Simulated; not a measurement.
**C2H5BFN: single points with varied inputs**

Aim: run C2H5BFN under a spread of inputs, and see what each costs and gives.

Program: an electronic-structure code, Gaussian basis. Level of theory: the settings change from run to run. These are calculated values, not measurements.

## 1. The geometry

The structure was relaxed beforehand with PBE0-D4 in a triple-zeta def2 set.

10 atoms, charge 0, spin multiplicity 1.

Atoms are counted from 1 here; the program's logs count them from 0.

Bond lengths: C1–C2 1.347 Å, C1–H6 1.081 Å, C1–H7 1.086 Å, C2–N3 1.378 Å, C2–B4 1.546 Å, N3–H8 1.005 Å, N3–H9 1.006 Å, B4–F5 1.330 Å, B4–H10 1.196 Å. Angles: C2–C1–H6 119.5°, C2–C1–H7 123.1°, H6–C1–H7 117.4°, C1–C2–N3 124.8°, C1–C2–B4 116.5°, N3–C2–B4 118.7°, C2–N3–H8 116.6°, C2–N3–H9 118.0°, H8–N3–H9 114.3°, C2–B4–F5 119.1°, C2–B4–H10 122.9°, F5–B4–H10 118.0°.

## 2. SPW92/cc-pVTZ-DK

Set apart from the defaults: relativity set to scalar.

Contents of in.yaml:

```yaml
crystal:
  periodic: [false, false, false]
  atoms:
    - {symbol: C, position_ang: [-1.006593, 0.963153, -0.032530]}
    - {symbol: C, position_ang: [-0.114633, -0.045557, -0.028459]}
    - {symbol: N, position_ang: [-0.429837, -1.373874, 0.160964]}
    - {symbol: B, position_ang: [1.360442, 0.338281, -0.287130]}
    - {symbol: F, position_ang: [2.296241, -0.604254, -0.214567]}
    - {symbol: H, position_ang: [-0.671749, 1.969557, -0.242887]}
    - {symbol: H, position_ang: [-2.066117, 0.819327, 0.159884]}
    - {symbol: H, position_ang: [0.323370, -1.980473, 0.435153]}
    - {symbol: H, position_ang: [-1.314475, -1.593673, 0.587150]}
    - {symbol: H, position_ang: [1.706351, 1.456314, -0.534478]}
basis:
  gaussian: {orbitals: cc-pVTZ-DK}
hamiltonian: {xc: {name: SPW92}, pseudopotentials: {relativity: scalar}}
output: {forces: true}
```

Run with:

```sh
$ dft run in.yaml --threads 2 --pin off --events-out ev --progress --plain --max-ram 4352MiB
```

Output (excerpt; [...] marks lines left out):

```text
Functional definition: SPW92
  name "SPW92"
  cite "Dirac, Proc. Camb. Phil. Soc. 26, 376 (1930) doi:10.1017/S0305004100016108"
  cite "Slater, Phys. Rev. 81, 385 (1951) doi:10.1103/PhysRev.81.385"
  cite "Perdew & Wang, Phys. Rev. B 45, 13244 (1992) doi:10.1103/PhysRevB.45.13244"
[...]
1167 factors; their error is unknown
[...]
mean field -6989.20275945 eV, -256.8484639579 hartree, gradient 1.0e-5 eV, S^2 0.000000; 0 other end points of the search recorded, 0 dependent functions left out
[...]
reference -6989.20279470 eV, -256.8484652534 hartree; 19, 19 occupied and 201, 201 virtual orbitals, 1167 factors
Total energy: -6989.20279470 eV, -256.8484652534 hartree
Relativity: scalar
Atom 0 at    -1.006593     0.963153    -0.032530 Å, force     0.111646    -0.116761     0.002894 eV/Å
Atom 1 at    -0.114633    -0.045557    -0.028459 Å, force     0.256336    -0.414480    -0.026827 eV/Å
Atom 2 at    -0.429837    -1.373874     0.160964 Å, force     0.184756     0.765259    -0.292174 eV/Å
Atom 3 at     1.360442     0.338281    -0.287130 Å, force    -0.231350    -0.349133     0.098295 eV/Å
Atom 4 at     2.296241    -0.604254    -0.214567 Å, force    -0.159611     0.066144     0.007068 eV/Å
Atom 5 at    -0.671749     1.969557    -0.242887 Å, force     0.140861     0.302273    -0.072774 eV/Å
Atom 6 at    -2.066117     0.819327     0.159884 Å, force    -0.313849    -0.061906     0.062639 eV/Å
Atom 7 at     0.323370    -1.980473     0.435153 Å, force     0.433055    -0.305313     0.085434 eV/Å
Atom 8 at    -1.314475    -1.593673     0.587150 Å, force    -0.470110    -0.102229     0.176176 eV/Å
Atom 9 at     1.706351     1.456314    -0.534478 Å, force     0.048266     0.216144    -0.040731 eV/Å
Dipole moment:    -0.259404    -0.179252     0.211408 e Å
```

It took 1.9 s on 2 threads of Arm Neoverse V2, shared host.

Largest force 0.840 eV/Å, dipole 1.82 D.

## 3. HSE06/aug-cc-pVDZ

This run has atoms shaken by 0.03 Å, D4 dispersion, relativity set to none.

Contents of in.yaml:

```yaml
crystal:
  periodic: [false, false, false]
  atoms:
    - {symbol: C, position_ang: [-1.015166, 1.001232, 0.017470]}
    - {symbol: C, position_ang: [-0.080924, -0.080163, -0.012990]}
    - {symbol: N, position_ang: [-0.392185, -1.368538, 0.147950]}
    - {symbol: B, position_ang: [1.326444, 0.319722, -0.254608]}
    - {symbol: F, position_ang: [2.266915, -0.579492, -0.241205]}
    - {symbol: H, position_ang: [-0.780836, 1.970825, -0.239726]}
    - {symbol: H, position_ang: [-2.016282, 0.791337, 0.215189]}
    - {symbol: H, position_ang: [0.330895, -2.012629, 0.421180]}
    - {symbol: H, position_ang: [-1.278577, -1.585975, 0.557098]}
    - {symbol: H, position_ang: [1.722467, 1.455752, -0.532559]}
basis:
  gaussian: {orbitals: aug-cc-pVDZ}
hamiltonian: {xc: {name: HSE06}, dispersion: d4, pseudopotentials: {relativity: none}}
output: {forces: true}
```

Same command.

Output (excerpt; [...] marks lines left out):

```text
Functional definition: HSE06
  name "HSE06"
  cite "Heyd, Scuseria & Ernzerhof, J. Chem. Phys. 118, 8207 (2003) doi:10.1063/1.1564060"
  cite "Krukau, Vydrov, Izmaylov & Scuseria, J. Chem. Phys. 125, 224106 (2006) doi:10.1063/1.2404663"
  cite "Heyd & Scuseria, J. Chem. Phys. 120, 7274 (2004) doi:10.1063/1.1668634"
  cite "Ernzerhof & Perdew, J. Chem. Phys. 109, 3313 (1998) doi:10.1063/1.476928"
  cite "Perdew, Burke & Ernzerhof, Phys. Rev. Lett. 77, 3865 (1996) doi:10.1103/PhysRevLett.77.3865"
  parent pbe
[...]
  # The whole range is PBE's own exchange, as in plane waves. The composition of these papers is wPBEh.
[...]
1395 factors; their error is unknown
216 factors; integrals over basis functions are off by at most 6.3e-7 eV
[...]
Atom 0 at    -1.015166     1.001232     0.017470 Å, force     2.747280    -4.524964     0.096581 eV/Å
Atom 1 at    -0.080924    -0.080163    -0.012990 Å, force    -2.876097     4.039090     0.043856 eV/Å
Atom 2 at    -0.392185    -1.368538     0.147950 Å, force    -0.505579    -1.626595     0.351329 eV/Å
Atom 3 at     1.326444     0.319722    -0.254608 Å, force     0.819886     2.683598    -0.894866 eV/Å
Atom 4 at     2.266915    -0.579492    -0.241205 Å, force     1.617558    -1.766403     0.179901 eV/Å
Atom 5 at    -0.780836     1.970825    -0.239726 Å, force     0.988018     2.162109    -0.500720 eV/Å
Atom 6 at    -2.016282     0.791337     0.215189 Å, force    -2.064488    -0.336246     0.426469 eV/Å
Atom 7 at     0.330895    -2.012629     0.421180 Å, force     0.246877     0.000616    -0.062532 eV/Å
Atom 8 at    -1.278577    -1.585975     0.557098 Å, force    -0.503273    -0.188448     0.102421 eV/Å
Atom 9 at     1.722467     1.455752    -0.532559 Å, force    -0.470182    -0.442757     0.257559 eV/Å
Dipole moment:    -0.310652    -0.234907     0.217140 e Å
```

Run time: 4.1 s. Hardware: 2 threads of Arm Neoverse V2, shared host; peak memory 0.41 GiB.

Largest force 5.295 eV/Å, dipole 2.14 D.

## 4. PBE0/ANO-RCC-VTZP

Options: finite nuclei, D3(BJ) dispersion.

Contents of in.yaml:

```yaml
crystal:
  periodic: [false, false, false]
  atoms:
    - {symbol: C, position_ang: [-1.006593, 0.963153, -0.032530]}
    - {symbol: C, position_ang: [-0.114633, -0.045557, -0.028459]}
    - {symbol: N, position_ang: [-0.429837, -1.373874, 0.160964]}
    - {symbol: B, position_ang: [1.360442, 0.338281, -0.287130]}
    - {symbol: F, position_ang: [2.296241, -0.604254, -0.214567]}
    - {symbol: H, position_ang: [-0.671749, 1.969557, -0.242887]}
    - {symbol: H, position_ang: [-2.066117, 0.819327, 0.159884]}
    - {symbol: H, position_ang: [0.323370, -1.980473, 0.435153]}
    - {symbol: H, position_ang: [-1.314475, -1.593673, 0.587150]}
    - {symbol: H, position_ang: [1.706351, 1.456314, -0.534478]}
basis:
  gaussian: {orbitals: ANO-RCC-VTZP, nuclear_model: gaussian}
hamiltonian: {xc: {name: PBE0}, dispersion: d3bj}
output: {forces: true}
```

Launched as before.

Output (excerpt; [...] marks lines left out):

```text
Functional definition: PBE0
  name "PBE0"
  cite "Adamo & Barone, J. Chem. Phys. 110, 6158 (1999) doi:10.1063/1.478522"
  cite "Perdew, Burke & Ernzerhof, Phys. Rev. Lett. 77, 3865 (1996) doi:10.1103/PhysRevLett.77.3865"
  parent pbe
[...]
1455 factors; their error is unknown
[...]
mean field -7039.06495592 eV, -258.6808658806 hartree, gradient 3.4e-5 eV, S^2 0.000000; 0 other end points of the search recorded, 0 dependent functions left out
[...]
reference -7039.06499842 eV, -258.6808674423 hartree; 19, 19 occupied and 201, 201 virtual orbitals, 1455 factors
Total energy: -7039.21596294 eV, -258.6864152859 hartree
Relativity: scalar
Atom 0 at    -1.006593     0.963153    -0.032530 Å, force    -0.006114    -0.003531    -0.001459 eV/Å
Atom 1 at    -0.114633    -0.045557    -0.028459 Å, force     0.021259     0.058107    -0.010326 eV/Å
Atom 2 at    -0.429837    -1.373874     0.160964 Å, force    -0.020360    -0.040651     0.024394 eV/Å
Atom 3 at     1.360442     0.338281    -0.287130 Å, force     0.009406    -0.001127     0.004117 eV/Å
Atom 4 at     2.296241    -0.604254    -0.214567 Å, force    -0.029086     0.030166    -0.003297 eV/Å
Atom 5 at    -0.671749     1.969557    -0.242887 Å, force    -0.004214    -0.031455     0.006280 eV/Å
Atom 6 at    -2.066117     0.819327     0.159884 Å, force     0.033767     0.001536    -0.006061 eV/Å
Atom 7 at     0.323370    -1.980473     0.435153 Å, force    -0.036471     0.017480    -0.007885 eV/Å
Atom 8 at    -1.314475    -1.593673     0.587150 Å, force     0.042264     0.000904    -0.011485 eV/Å
Atom 9 at     1.706351     1.456314    -0.534478 Å, force    -0.010452    -0.031429     0.005722 eV/Å
Dipole moment:    -0.267297    -0.115502     0.202739 e Å
```

Wall time 11 s (2 threads of Arm Neoverse V2, shared host); peak memory 0.74 GiB.

Largest force 0.063 eV/Å, dipole 1.70 D.

## 5. wB97/def2-mTZVPP

Set apart from the defaults: charge +1, multiplicity 2, restricted open-shell orbitals.

Changes to in.yaml since step 4:

```diff
@@ -14,4 +14,5 @@
 basis:
-  gaussian: {orbitals: ANO-RCC-VTZP, nuclear_model: gaussian}
-hamiltonian: {xc: {name: PBE0}, dispersion: d3bj}
-output: {forces: true}
+  gaussian: {orbitals: def2-mTZVPP}
+total_charge: 1
+magnetization: {spin_polarized: false, initial_magnetization: 1}
+hamiltonian: {xc: {name: wB97}}
```

The command is unchanged.

Output (excerpt; [...] marks lines left out):

```text
Functional definition: wB97
  name "wB97"
  cite "Chai & Head-Gordon, J. Chem. Phys. 128, 084106 (2008) doi:10.1063/1.2834918"
  cite "Becke, J. Chem. Phys. 107, 8554 (1997) doi:10.1063/1.475007"
[...]
  # The coefficients of nought are those of the uniform gas.
[...]
      + integral(e_c_pw_opposite_spin*poly(b97_u_opposite, 1, cos1, cos2, cos3, cos4))
1138 factors; their error is unknown
393 factors; integrals over basis functions are off by at most 3.0e-5 eV
[...]
mean field -7032.26179417 eV, -258.4308542974 hartree, gradient 4.1e-5 eV, S^2 0.750000; 0 other end points of the search recorded, 0 dependent functions left out
reference -7032.26178561 eV, -258.4308539829 hartree; 19, 18 occupied and 111, 112 virtual orbitals, 1138 factors
Total energy: -7032.26178561 eV, -258.4308539829 hartree
```

Wall time 8 s (2 threads of Arm Neoverse V2, shared host); peak memory 0.35 GiB.

## 6. wB97X/aug-cc-pVTZ

Changes to in.yaml since step 5:

```diff
@@ -14,5 +14,4 @@
 basis:
-  gaussian: {orbitals: def2-mTZVPP}
-total_charge: 1
-magnetization: {spin_polarized: false, initial_magnetization: 1}
-hamiltonian: {xc: {name: wB97}}
+  gaussian: {orbitals: aug-cc-pVTZ}
+hamiltonian: {xc: {name: wB97X}}
+output: {forces: true}
```

The command is unchanged.

Output (excerpt; [...] marks lines left out):

```text
Functional definition: wB97X
  name "wB97X"
  cite "Chai & Head-Gordon, J. Chem. Phys. 128, 084106 (2008) doi:10.1063/1.2834918"
  cite "Becke, J. Chem. Phys. 107, 8554 (1997) doi:10.1063/1.475007"
[...]
  # The coefficients of nought are those of the uniform gas.
[...]
      + exact_x_lr(omega)
[...]
      + integral(e_c_pw_opposite_spin*poly(b97_u_opposite, 1, cos1, cos2, cos3, cos4))
1360 factors; their error is unknown
522 factors; integrals over basis functions are off by at most 2.9e-5 eV
[...]
mean field -7040.55877253 eV, -258.7357626285 hartree, gradient 7.6e-5 eV, S^2 0.000000; 0 other end points of the search recorded, 0 dependent functions left out
[...]
reference -7040.55872068 eV, -258.7357607228 hartree; 19, 19 occupied and 326, 326 virtual orbitals, 1360 factors
Total energy: -7040.55872068 eV, -258.7357607228 hartree
Atom 0 at    -1.006593     0.963153    -0.032530 Å, force     0.113175    -0.165640     0.005233 eV/Å
Atom 1 at    -0.114633    -0.045557    -0.028459 Å, force    -0.259398     0.455205    -0.029731 eV/Å
Atom 2 at    -0.429837    -1.373874     0.160964 Å, force    -0.084301    -0.291957     0.094963 eV/Å
Atom 3 at     1.360442     0.338281    -0.287130 Å, force     0.027188     0.236732    -0.052643 eV/Å
Atom 4 at     2.296241    -0.604254    -0.214567 Å, force     0.157159    -0.171449     0.014967 eV/Å
Atom 5 at    -0.671749     1.969557    -0.242887 Å, force    -0.016636    -0.040021     0.020376 eV/Å
Atom 6 at    -2.066117     0.819327     0.159884 Å, force     0.054213    -0.015801    -0.015853 eV/Å
Atom 7 at     0.323370    -1.980473     0.435153 Å, force    -0.047763     0.014818    -0.014236 eV/Å
Atom 8 at    -1.314475    -1.593673     0.587150 Å, force     0.058698     0.011657    -0.026840 eV/Å
Atom 9 at     1.706351     1.456314    -0.534478 Å, force    -0.002334    -0.033546     0.003765 eV/Å
Dipole moment:    -0.241971    -0.097929     0.200942 e Å
```

It took 22 s on 2 threads of Arm Neoverse V2, shared host; peak memory 1.5 GiB.

Largest force 0.525 eV/Å, dipole 1.58 D.

(Part 1 of 2 ends here.)
